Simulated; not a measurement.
**CH₂Se (quintet): correlated methods under varied settings**

What do other methods and options give for CH₂Se (quintet) at this geometry, and how long do they take?

The runs use an electronic-structure code, Gaussian basis; the settings change from run to run.

29 further runs of the same task are left out: 13 that didn't finish, 16 set aside as unsound or not needed.

### 1 What is computed

The geometry is a PBE0/def2-TZVP stationary point (not a proven minimum) of the parent state, kept for this charge and spin. No spin-orbit coupling is included. The filled d shell of Se may be among the frozen orbitals whatever the setting's name suggests; the logs give the count.

4 atoms, charge 0, spin multiplicity 5.

Atoms are counted from 1 here; the program's logs count them from 0.

Bond lengths: C1–Se2 1.825 Å, C1–H3 1.086 Å, Se2–H4 1.481 Å. Angles: Se2–C1–H3 130.4°, C1–Se2–H4 97.5°.

As a file:

```xyz
4
CH2Se
C    -0.1382    0.0631    1.5565
Se    0.0124   -0.0276   -0.2598
H     0.6196   -0.0163    2.3303
H     0.0556    1.4286   -0.5243
```

### 2 MP2 on ROHF/def2-SVP

File in.yaml:

```yaml
crystal:
  periodic: [false, false, false]
  atoms:
    - {symbol: C, position_ang: [-0.138178, 0.063138, 1.556475]}
    - {symbol: Se, position_ang: [0.012399, -0.027633, -0.259811]}
    - {symbol: H, position_ang: [0.619602, -0.016251, 2.330305]}
    - {symbol: H, position_ang: [0.055644, 1.428588, -0.524289]}
basis:
  gaussian: {orbitals: def2-SVP}
magnetization: {spin_polarized: false, initial_magnetization: 4}
hamiltonian: {pseudopotentials: {relativity: none}}
correlation: {method: mp2, electrons: valence}
```

Launch:

```bash
$ dft run in.yaml --threads 1 --pin off --events-out ev --progress --plain --max-ram 2393MiB
```

Log:

```text
Functional definition: HF
  name "HF"
  cite "Fock, Z. Phys. 61, 126 (1930) doi:10.1007/BF01340294"
  parent pbe
  exchange = exact_x
  correlation = 0
558 factors; integrals over basis functions are off by at most 1.1e-3 eV
mean field evaluation 1: about -66346.0787 eV, gradient 1.3e1 eV
mean field evaluation 2: about -66346.1202 eV, gradient 1.3e1 eV
mean field evaluation 4: about -66347.6261 eV, gradient 2.3e0 eV
mean field evaluation 8: about -66347.6847 eV, gradient 4.0e-1 eV
mean field evaluation 16: about -66347.7208 eV, gradient 2.3e-6 eV
mean field evaluation 32: about -66347.7185 eV, gradient 1.6e-1 eV
mean field -66347.72079093 eV, -2438.2337669661 hartree, gradient 2.2e-6 eV, S^2 6.000000; 5 other end points of the search recorded, 0 dependent functions left out
mean field evaluation 64: about -66347.9713 eV, gradient 3.2e-1 eV
10 core orbitals not correlated: weight in the atoms' cores, before any rotation towards them, 1.000 or more for the frozen orbitals, at most 0.000 for the correlated occupied ones
reference -66347.72079093 eV, -2438.2337669661 hartree; 13, 9 occupied and 33, 37 virtual orbitals, 558 factors
second order -8.35599536 eV of doubles, -0.16465694 eV of singles
Total energy: -66356.24144322 eV, -2438.5468951625 hartree
```

Wall time 7.5 s (1 thread of AMD EPYC, shared host).

### 3 CCSD(T) on UHF/def2-SVP

in.yaml: that of step 2 with these lines changed.

```diff
@@ -9,4 +9,5 @@
   gaussian: {orbitals: def2-SVP}
-magnetization: {spin_polarized: false, initial_magnetization: 4}
-hamiltonian: {pseudopotentials: {relativity: none}}
-correlation: {method: mp2, electrons: valence}
+magnetization: {spin_polarized: true, initial_magnetization: 4}
+correlation: {method: ccsd_t, electrons: outside_noble_gas, diis_vectors: 2}
+accuracy: high
+output: {forces: true}
```

The command is unchanged.

Log (excerpt; [...] marks lines left out):

```text
Functional definition: HF
  name "HF"
  cite "Fock, Z. Phys. 61, 126 (1930) doi:10.1007/BF01340294"
  parent pbe
[...]
1081 factors; integrals over basis functions are off by at most 4.9e-9 eV
[...]
mean field -66348.00551858 eV, -2438.2442305146 hartree, gradient 2.3e-8 eV, S^2 6.033999; 8 other end points of the search recorded, 0 dependent functions left out
determinant -66348.00551858 eV, -2438.2442305146 hartree, with singles and doubles -66353.97167746 eV, -2438.4634828094 hartree
determinant -66347.21600276 eV, -2438.2152163432 hartree, with singles and doubles -66353.24185526 eV, -2438.4366623380 hartree
determinant -66346.09992567 eV, -2438.1742012665 hartree, with singles and doubles -66352.13614500 eV, -2438.3960282354 hartree
determinant -66344.60051987 eV, -2438.1190991200 hartree, with singles and doubles -66350.82795365 eV, -2438.3479530903 hartree
15 core orbitals not correlated: weight in the atoms' cores, before any rotation towards them, 1.000 or more for the frozen orbitals, at most 0.000 for the correlated occupied ones
reference -66348.00551858 eV, -2438.2442305146 hartree; 8, 4 occupied and 33, 37 virtual orbitals, 1081 factors
second order -5.04337319 eV of doubles, -0.00000000 eV of singles
cycle   1  -5.96681109 eV  change   -6.5e-4 eV  update   4.5e-3
[...]
cycle  44  -5.97225869 eV  change   4.3e-10 eV  update   1.4e-9
perturbative correction -0.15764842 eV, -0.0057934727 hartree
[...]
Total energy: -66354.13542570 eV, -2438.4695004460 hartree
Atom 0 at    -0.138178     0.063138     1.556475 Å, force    -0.729889     1.521907     3.077074 eV/Å
Atom 1 at     0.012399    -0.027633    -0.259811 Å, force     0.244449    -6.530204    -4.307812 eV/Å
Atom 2 at     0.619602    -0.016251     2.330305 Å, force     0.413310     0.099423     0.240919 eV/Å
Atom 3 at     0.055644     1.428588    -0.524289 Å, force     0.072131     4.908873     0.989819 eV/Å
Dipole moment:     0.084925    -0.176445     0.139149 e Å
```

Wall time 52 s (1 thread of AMD EPYC, shared host); peak memory 0.29 GiB.

From the report: ⟨S²⟩ of the determinant 6.034 (pure quintet: 6.00); correlation -6.1299 eV; T1 0.029; largest double amplitude 0.03.

### 4 MP2 on ROHF/cc-pVDZ

File in.yaml:

```yaml
crystal:
  periodic: [false, false, false]
  atoms:
    - {symbol: C, position_ang: [-0.138178, 0.063138, 1.556475]}
    - {symbol: Se, position_ang: [0.012399, -0.027633, -0.259811]}
    - {symbol: H, position_ang: [0.619602, -0.016251, 2.330305]}
    - {symbol: H, position_ang: [0.055644, 1.428588, -0.524289]}
basis:
  gaussian: {orbitals: cc-pVDZ}
magnetization: {spin_polarized: false, initial_magnetization: 4}
correlation: {method: mp2, electrons: outside_noble_gas}
```

Same command.

Log (excerpt; [...] marks lines left out):

```text
Functional definition: HF
  name "HF"
  cite "Fock, Z. Phys. 61, 126 (1930) doi:10.1007/BF01340294"
  parent pbe
[...]
547 factors; integrals over basis functions are off by at most 1.2e-3 eV
[...]
mean field -66355.91260682 eV, -2438.5348106476 hartree, gradient 1.3e-6 eV, S^2 6.000000; 6 other end points of the search recorded, 0 dependent functions left out
[...]
15 core orbitals not correlated: weight in the atoms' cores, before any rotation towards them, 1.000 or more for the frozen orbitals, at most 0.000 for the correlated occupied ones
reference -66355.91260682 eV, -2438.5348106476 hartree; 8, 4 occupied and 28, 32 virtual orbitals, 547 factors
second order -5.18255580 eV of doubles, -0.15667598 eV of singles
Total energy: -66361.25183860 eV, -2438.7310237965 hartree
```

It took 8 s on 1 thread of AMD EPYC, shared host.

### 5 BCCD(T) on UHF/cc-pVDZ

in.yaml: that of step 4 with these lines changed.

```diff
@@ -9,3 +9,4 @@
   gaussian: {orbitals: cc-pVDZ}
-magnetization: {spin_polarized: false, initial_magnetization: 4}
-correlation: {method: mp2, electrons: outside_noble_gas}
+magnetization: {spin_polarized: true, initial_magnetization: 4}
+correlation: {method: bccd_t, electrons: outside_noble_gas}
+scf: {lower_state_search: full}
```

Launched as before.

Log (excerpt; [...] marks lines left out):

```text
Functional definition: HF
  name "HF"
  cite "Fock, Z. Phys. 61, 126 (1930) doi:10.1007/BF01340294"
  parent pbe
[...]
547 factors; integrals over basis functions are off by at most 1.2e-3 eV
[...]
mean field -66356.18814667 eV, -2438.5449365503 hartree, gradient 9.9e-6 eV, S^2 6.032370; 16 other end points of the search recorded, 0 dependent functions left out
determinant -66356.18814667 eV, -2438.5449365503 hartree, with singles and doubles -66362.15405315 eV, -2438.7641795698 hartree
determinant -66355.43995392 eV, -2438.5174409738 hartree, with singles and doubles -66361.48098330 eV, -2438.7394447089 hartree
determinant -66354.27324761 eV, -2438.4745653079 hartree, with singles and doubles -66360.29992048 eV, -2438.6960414509 hartree
determinant -66352.85234294 eV, -2438.4223480243 hartree, with singles and doubles -66359.08193276 eV, -2438.6512812275 hartree
15 core orbitals not correlated: weight in the atoms' cores, before any rotation towards them, 1.000 or more for the frozen orbitals, at most 0.000 for the correlated occupied ones
reference -66356.18814667 eV, -2438.5449365503 hartree; 8, 4 occupied and 28, 32 virtual orbitals, 547 factors
second order -5.02493106 eV of doubles, -0.00000000 eV of singles
cycle   1  -5.96172375 eV  change    4.2e-3 eV  update   7.2e-3
[...]
cycle  13  -5.96452124 eV  change   -9.1e-6 eV  update   1.2e-5
perturbative correction -0.15774657 eV, -0.0057970793 hartree
Total energy: -66362.31041448 eV, -2438.7699257425 hartree
```

It took 19 s on 1 thread of AMD EPYC, shared host.

From the report: ⟨S²⟩ of the determinant 6.032 (pure quintet: 6.00); correlation -6.1223 eV; largest double amplitude 0.03.

### 6 The runs in one table

Where basis and cores are those of an earlier UCCSDT(Q)/cc-pVDZ run (-66362.3456 eV), and the state is the same kind, the miss against it is given.

| level | correlated | functions | energy (eV) | from UCCSDT(Q) (meV) | time |
| --- | --- | --- | --- | --- | --- |
| MP2 on ROHF/def2-SVP | valence | 56 | -66356.2414 |  | 7.5 s |
| CCSD(T) on UHF/def2-SVP | outside noble gas | 56 | -66354.1354 |  | 52 s |
| MP2 on ROHF/cc-pVDZ | outside noble gas | 51 | -66361.2518 | 1093.7 | 8 s |
| BCCD(T) on UHF/cc-pVDZ | outside noble gas | 51 | -66362.3104 | 35.2 | 19 s |

### 7 Results

| quantity | value |
| --- | --- |
| runs | 4 |
| quickest | MP2 on ROHF/def2-SVP, 7.5 s |
| slowest | CCSD(T) on UHF/def2-SVP, 52 s |

Total energies in different bases, with other cores or another treatment of relativity can't be set against each other. CCSD(T) on UHF/def2-SVP took 7 times as long as MP2 on ROHF/def2-SVP; the jobs differ in more than the method. Among the correlated runs with a miss given, it spans +35 to +1094 meV.
